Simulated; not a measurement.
**The iron atom (quintet): density functionals in def2-TZVPD**

Aim: run the iron atom (quintet) with a set of functionals in one basis and compare levels, spin and time.

The runs use an electronic-structure code, Gaussian basis; def2-TZVPD, all electrons in the functionals, frozen cores in the correlation of double hybrids and RPA.

To be run: SPW92, PBE, BLYP, revPBE, r2SCAN, B97M-V, PBE0, B3LYP, r2SCANh, r2SCAN0, BHLYP, CAM-B3LYP, wB97X-V, wB97M-V, HSE06, B2PLYP, PBE-QIDH, RPA-PBE.

### 1 The atom

A free atom, in its lowest state of this spin that the program finds.

1 atom, charge 0, spin multiplicity 5.

No dispersion term is added; B97M-V, wB97X-V, wB97M-V hold VV10 nonlocal correlation. B3LYP takes the VWN-RPA correlation. HSE06 is the plane-wave form.

### 2 SPW92 (unrestricted)

The input, in.yaml:

```yaml
crystal:
  periodic: [false, false, false]
  atoms:
    - {symbol: Fe, position_ang: [0.000000, 0.000000, 0.000000]}
basis:
  gaussian: {orbitals: def2-TZVPD}
magnetization: {spin_polarized: true, initial_magnetization: 4}
hamiltonian: {xc: {name: SPW92}}
```

Command:

```console
$ dft run in.yaml --threads 1 --pin off --events-out ev --progress --plain --max-ram 2393MiB
```

Standard output:

```text
Functional definition: SPW92
  name "SPW92"
  cite "Dirac, Proc. Camb. Phil. Soc. 26, 376 (1930) doi:10.1017/S0305004100016108"
  cite "Slater, Phys. Rev. 81, 385 (1951) doi:10.1103/PhysRev.81.385"
  cite "Perdew & Wang, Phys. Rev. B 45, 13244 (1992) doi:10.1103/PhysRevB.45.13244"
  exchange = slater_x
  correlation = pw_c
438 factors; their error is unknown
mean field evaluation 1: about -34310.6241 eV, gradient 5.6e1 eV
mean field evaluation 2: about -34048.5235 eV, gradient 2.3e2 eV
mean field evaluation 4: about -34314.8030 eV, gradient 3.8e1 eV
mean field evaluation 8: about -34314.8389 eV, gradient 3.3e1 eV
mean field evaluation 16: about -34318.4642 eV, gradient 8.1e-1 eV
mean field evaluation 32: about -34318.4565 eV, gradient 4.0e-2 eV
mean field evaluation 64: about -34318.4527 eV, gradient 2.1e-6 eV
mean field evaluation 96: about -34317.3525 eV, gradient 1.7e1 eV
mean field evaluation 128: about -34318.1181 eV, gradient 1.0e0 eV
mean field evaluation 160: about -34318.4527 eV, gradient 1.9e-6 eV
mean field -34318.45649986 eV, -1261.1800144847 hartree, gradient 6.9e-6 eV, S^2 6.007854; 9 other end points of the search recorded, 0 dependent functions left out
reference -34318.45652341 eV, -1261.1800153500 hartree; 15, 11 occupied and 33, 37 virtual orbitals, 438 factors
Total energy: -34318.45652341 eV, -1261.1800153500 hartree
```

Wall time 3 s (1 thread of Intel Xeon Platinum 8375C at 2.90GHz, shared host).

From the report: ⟨S²⟩ of the determinant 6.008 (pure quintet: 6.00).

### 3 PBE (unrestricted)

Edit in.yaml of step 2 so:

```diff
@@ -7,2 +7,3 @@
 magnetization: {spin_polarized: true, initial_magnetization: 4}
-hamiltonian: {xc: {name: SPW92}}
+hamiltonian: {xc: {name: PBE}}
+output: {orbitals: {seedname: orbitals}}
```

Same command.

Standard output (excerpt; [...] marks lines left out):

```text
Functional definition: PBE
  name "PBE"
  cite "Perdew, Burke & Ernzerhof, Phys. Rev. Lett. 77, 3865 (1996) doi:10.1103/PhysRevLett.77.3865"
  parent pbe
[...]
438 factors; their error is unknown
[...]
mean field -34379.38817265 eV, -1263.4192121587 hartree, gradient 5.0e-6 eV, S^2 6.007773; 15 other end points of the search recorded, 0 dependent functions left out
reference -34379.38819756 eV, -1263.4192130741 hartree; 15, 11 occupied and 33, 37 virtual orbitals, 438 factors
Total energy: -34379.38819756 eV, -1263.4192130741 hartree
```

Run time: 9.5 s. Hardware: 1 thread of Intel Xeon Platinum 8375C at 2.90GHz, shared host.

From the report: ⟨S²⟩ of the determinant 6.008 (pure quintet: 6.00).

### 4 BLYP (unrestricted)

Edit in.yaml of step 3 so:

```diff
@@ -7,3 +7,2 @@
 magnetization: {spin_polarized: true, initial_magnetization: 4}
-hamiltonian: {xc: {name: PBE}}
-output: {orbitals: {seedname: orbitals}}
+hamiltonian: {xc: {name: BLYP}}
```

The command is unchanged.

Standard output (excerpt; [...] marks lines left out):

```text
Functional definition: BLYP
  name "BLYP"
  cite "Becke, Phys. Rev. A 38, 3098 (1988) doi:10.1103/PhysRevA.38.3098"
  cite "Lee, Yang & Parr, Phys. Rev. B 37, 785 (1988) doi:10.1103/PhysRevB.37.785"
[...]
438 factors; their error is unknown
[...]
mean field -34387.77547160 eV, -1263.7274397098 hartree, gradient 2.2e-6 eV, S^2 6.007821; 10 other end points of the search recorded, 0 dependent functions left out
reference -34387.77566571 eV, -1263.7274468432 hartree; 15, 11 occupied and 33, 37 virtual orbitals, 438 factors
Total energy: -34387.77566571 eV, -1263.7274468432 hartree
```

Wall time 9.5 s (1 thread of Intel Xeon Platinum 8375C at 2.90GHz, shared host).

From the report: ⟨S²⟩ of the determinant 6.008 (pure quintet: 6.00).

### 5 revPBE (unrestricted)

Edit in.yaml of step 4 so:

```diff
@@ -7,2 +7,2 @@
 magnetization: {spin_polarized: true, initial_magnetization: 4}
-hamiltonian: {xc: {name: BLYP}}
+hamiltonian: {xc: {name: revPBE}}
```

Same command.

Standard output (excerpt; [...] marks lines left out):

```text
Functional definition: revPBE
  name "revPBE"
  cite "Zhang & Yang, Phys. Rev. Lett. 80, 890 (1998) doi:10.1103/PhysRevLett.80.890"
  cite "Perdew, Burke & Ernzerhof, Phys. Rev. Lett. 77, 3865 (1996) doi:10.1103/PhysRevLett.77.3865"
[...]
438 factors; their error is unknown
[...]
mean field -34383.28063145 eV, -1263.5622573813 hartree, gradient 4.7e-6 eV, S^2 6.008115; 15 other end points of the search recorded, 0 dependent functions left out
reference -34383.28066245 eV, -1263.5622585202 hartree; 15, 11 occupied and 33, 37 virtual orbitals, 438 factors
Total energy: -34383.28066245 eV, -1263.5622585202 hartree
```

Run time: 9 s. Hardware: 1 thread of Intel Xeon Platinum 8375C at 2.90GHz, shared host.

From the report: ⟨S²⟩ of the determinant 6.008 (pure quintet: 6.00).

### 6 r2SCAN (unrestricted)

Edit in.yaml of step 5 so:

```diff
@@ -7,2 +7,2 @@
 magnetization: {spin_polarized: true, initial_magnetization: 4}
-hamiltonian: {xc: {name: revPBE}}
+hamiltonian: {xc: {name: r2SCAN}}
```

Same command.

Standard output (excerpt; [...] marks lines left out):

```text
Functional definition: r2SCAN
  name "r2SCAN"
  cite "Furness, Kaplan, Ning, Perdew & Sun, J. Phys. Chem. Lett. 11, 8208 (2020) doi:10.1021/acs.jpclett.0c02405"
  cite "Furness, Kaplan, Ning, Perdew & Sun, J. Phys. Chem. Lett. 11, 9248 (2020) doi:10.1021/acs.jpclett.0c03077"
  parent r2scan
[...]
438 factors; their error is unknown
[...]
mean field -34385.27416722 eV, -1263.6355184694 hartree, gradient 2.0e-5 eV, S^2 6.016685; 12 other end points of the search recorded, 0 dependent functions left out
reference -34385.27418262 eV, -1263.6355190353 hartree; 15, 11 occupied and 33, 37 virtual orbitals, 438 factors
Total energy: -34385.27418262 eV, -1263.6355190353 hartree
```

Wall time 12 s (1 thread of Intel Xeon Platinum 8375C at 2.90GHz, shared host).

From the report: ⟨S²⟩ of the determinant 6.017 (pure quintet: 6.00).

### 7 B97M-V (unrestricted)

Edit in.yaml of step 6 so:

```diff
@@ -7,2 +7,2 @@
 magnetization: {spin_polarized: true, initial_magnetization: 4}
-hamiltonian: {xc: {name: r2SCAN}}
+hamiltonian: {xc: {name: B97M-V}}
```

The command is unchanged.

Standard output (excerpt; [...] marks lines left out):

```text
Functional definition: B97M-V
  name "B97M-V"
  cite "Mardirossian & Head-Gordon, J. Chem. Phys. 142, 074111 (2015) doi:10.1063/1.4907719"
  cite "Becke, J. Chem. Phys. 107, 8554 (1997) doi:10.1063/1.475007"
  cite "Vydrov & Van Voorhis, J. Chem. Phys. 133, 244103 (2010) doi:10.1063/1.3521275"
  # Of w^i u^j: cxij and so on, Table III.
[...]
  gx(w, u) = cx00 + cx01*u + cx02*u^2 + (cx10 + cx11*u)*w
  gss(w, u) = css00 + css02*u^2 + css10*w + (css32*w^3 + css42*w^4)*u^2
  gos(w, u) = cos00 + cos01*u + cos03*u^3 + cos10*w + cos32*w^3*u^2
[...]
      + integral(e_c_pw_mod_opposite_spin*gos(b97_w_opposite, b97_u_opposite)) + vv10(b, c)
438 factors; their error is unknown
[...]
mean field -34378.24563676 eV, -1263.3772247393 hartree, gradient 6.1e-6 eV, S^2 6.009069; 9 other end points of the search recorded, 0 dependent functions left out
reference -34378.24567325 eV, -1263.3772260800 hartree; 15, 11 occupied and 33, 37 virtual orbitals, 438 factors
Total energy: -34378.24567325 eV, -1263.3772260800 hartree
```

Run time: 19 s. Hardware: 1 thread of Intel Xeon Platinum 8375C at 2.90GHz, shared host.

From the report: ⟨S²⟩ of the determinant 6.009 (pure quintet: 6.00).

### 8 PBE0 (unrestricted)

Edit in.yaml of step 7 so:

```diff
@@ -7,2 +7,3 @@
 magnetization: {spin_polarized: true, initial_magnetization: 4}
-hamiltonian: {xc: {name: B97M-V}}
+hamiltonian: {xc: {name: PBE0}}
+output: {orbitals: {seedname: orbitals}}
```

Same command.

Standard output (excerpt; [...] marks lines left out):

```text
Functional definition: PBE0
  name "PBE0"
  cite "Adamo & Barone, J. Chem. Phys. 110, 6158 (1999) doi:10.1063/1.478522"
  cite "Perdew, Burke & Ernzerhof, Phys. Rev. Lett. 77, 3865 (1996) doi:10.1103/PhysRevLett.77.3865"
  parent pbe
[...]
318 factors; integrals over basis functions are off by at most 8.2e-5 eV
[...]
mean field -34379.83064326 eV, -1263.4354726536 hartree, gradient 8.6e-6 eV, S^2 6.009117; 4 other end points of the search recorded, 0 dependent functions left out
reference -34379.83066237 eV, -1263.4354733558 hartree; 15, 11 occupied and 33, 37 virtual orbitals, 318 factors
Total energy: -34379.83066237 eV, -1263.4354733558 hartree
```

It took 4.1 s on 1 thread of Intel Xeon Platinum 8375C at 2.90GHz, shared host.

From the report: ⟨S²⟩ of the determinant 6.009 (pure quintet: 6.00).

### 9 B3LYP (unrestricted)

Edit in.yaml of step 8 so:

```diff
@@ -7,3 +7,2 @@
 magnetization: {spin_polarized: true, initial_magnetization: 4}
-hamiltonian: {xc: {name: PBE0}}
-output: {orbitals: {seedname: orbitals}}
+hamiltonian: {xc: {name: B3LYP}}
```

Same command.

Standard output (excerpt; [...] marks lines left out):

```text
Functional definition: B3LYP
  name "B3LYP"
  cite "Stephens, Devlin, Chabalowski & Frisch, J. Phys. Chem. 98, 11623 (1994) doi:10.1021/j100096a001"
  cite "Becke, Phys. Rev. A 38, 3098 (1988) doi:10.1103/PhysRevA.38.3098"
  cite "Lee, Yang & Parr, Phys. Rev. B 37, 785 (1988) doi:10.1103/PhysRevB.37.785"
  cite "Vosko, Wilk & Nusair, Can. J. Phys. 58, 1200 (1980) doi:10.1139/p80-159"
[...]
318 factors; integrals over basis functions are off by at most 8.2e-5 eV
[...]
mean field -34386.96833576 eV, -1263.6977780149 hartree, gradient 1.3e-6 eV, S^2 6.009382; 5 other end points of the search recorded, 0 dependent functions left out
reference -34386.96848289 eV, -1263.6977834219 hartree; 15, 11 occupied and 33, 37 virtual orbitals, 318 factors
Total energy: -34386.96848289 eV, -1263.6977834219 hartree
```

Wall time 4.7 s (1 thread of Intel Xeon Platinum 8375C at 2.90GHz, shared host).

From the report: ⟨S²⟩ of the determinant 6.009 (pure quintet: 6.00).

### 10 r2SCANh (unrestricted)

Edit in.yaml of step 9 so:

```diff
@@ -7,2 +7,2 @@
 magnetization: {spin_polarized: true, initial_magnetization: 4}
-hamiltonian: {xc: {name: B3LYP}}
+hamiltonian: {xc: {name: r2SCANh}}
```

The command is unchanged.

Standard output (excerpt; [...] marks lines left out):

```text
Functional definition: r2SCANh
  name "r2SCANh"
  cite "Bursch, Neugebauer, Ehlert & Grimme, J. Chem. Phys. 156, 134105 (2022) doi:10.1063/5.0086040"
  cite "Furness, Kaplan, Ning, Perdew & Sun, J. Phys. Chem. Lett. 11, 8208 (2020) doi:10.1021/acs.jpclett.0c02405"
  cite "Furness, Kaplan, Ning, Perdew & Sun, J. Phys. Chem. Lett. 11, 9248 (2020) doi:10.1021/acs.jpclett.0c03077"
  parent r2scan
[...]
318 factors; integrals over basis functions are off by at most 8.2e-5 eV
[...]
mean field -34384.92711164 eV, -1263.6227644120 hartree, gradient 9.4e-6 eV, S^2 6.020394; 6 other end points of the search recorded, 0 dependent functions left out
reference -34384.92712578 eV, -1263.6227649318 hartree; 15, 11 occupied and 33, 37 virtual orbitals, 318 factors
Total energy: -34384.92712578 eV, -1263.6227649318 hartree
```

Wall time 4.8 s (1 thread of Intel Xeon Platinum 8375C at 2.90GHz, shared host).

From the report: ⟨S²⟩ of the determinant 6.020 (pure quintet: 6.00).

### 11 r2SCAN0 (unrestricted)

Edit in.yaml of step 10 so:

```diff
@@ -7,2 +7,2 @@
 magnetization: {spin_polarized: true, initial_magnetization: 4}
-hamiltonian: {xc: {name: r2SCANh}}
+hamiltonian: {xc: {name: r2SCAN0}}
```

Same command.

Standard output (excerpt; [...] marks lines left out):

```text
Functional definition: r2SCAN0
  name "r2SCAN0"
  cite "Bursch, Neugebauer, Ehlert & Grimme, J. Chem. Phys. 156, 134105 (2022) doi:10.1063/5.0086040"
  cite "Furness, Kaplan, Ning, Perdew & Sun, J. Phys. Chem. Lett. 11, 8208 (2020) doi:10.1021/acs.jpclett.0c02405"
  cite "Furness, Kaplan, Ning, Perdew & Sun, J. Phys. Chem. Lett. 11, 9248 (2020) doi:10.1021/acs.jpclett.0c03077"
  parent r2scan
[...]
318 factors; integrals over basis functions are off by at most 8.2e-5 eV
[...]
mean field -34384.54102402 eV, -1263.6085759538 hartree, gradient 9.5e-6 eV, S^2 6.018122; 10 other end points of the search recorded, 0 dependent functions left out
reference -34384.54103647 eV, -1263.6085764114 hartree; 15, 11 occupied and 33, 37 virtual orbitals, 318 factors
Total energy: -34384.54103647 eV, -1263.6085764114 hartree
```

Run time: 6 s. Hardware: 1 thread of Intel Xeon Platinum 8375C at 2.90GHz, shared host.

From the report: ⟨S²⟩ of the determinant 6.018 (pure quintet: 6.00).

(Continued in part 2 of 2.)
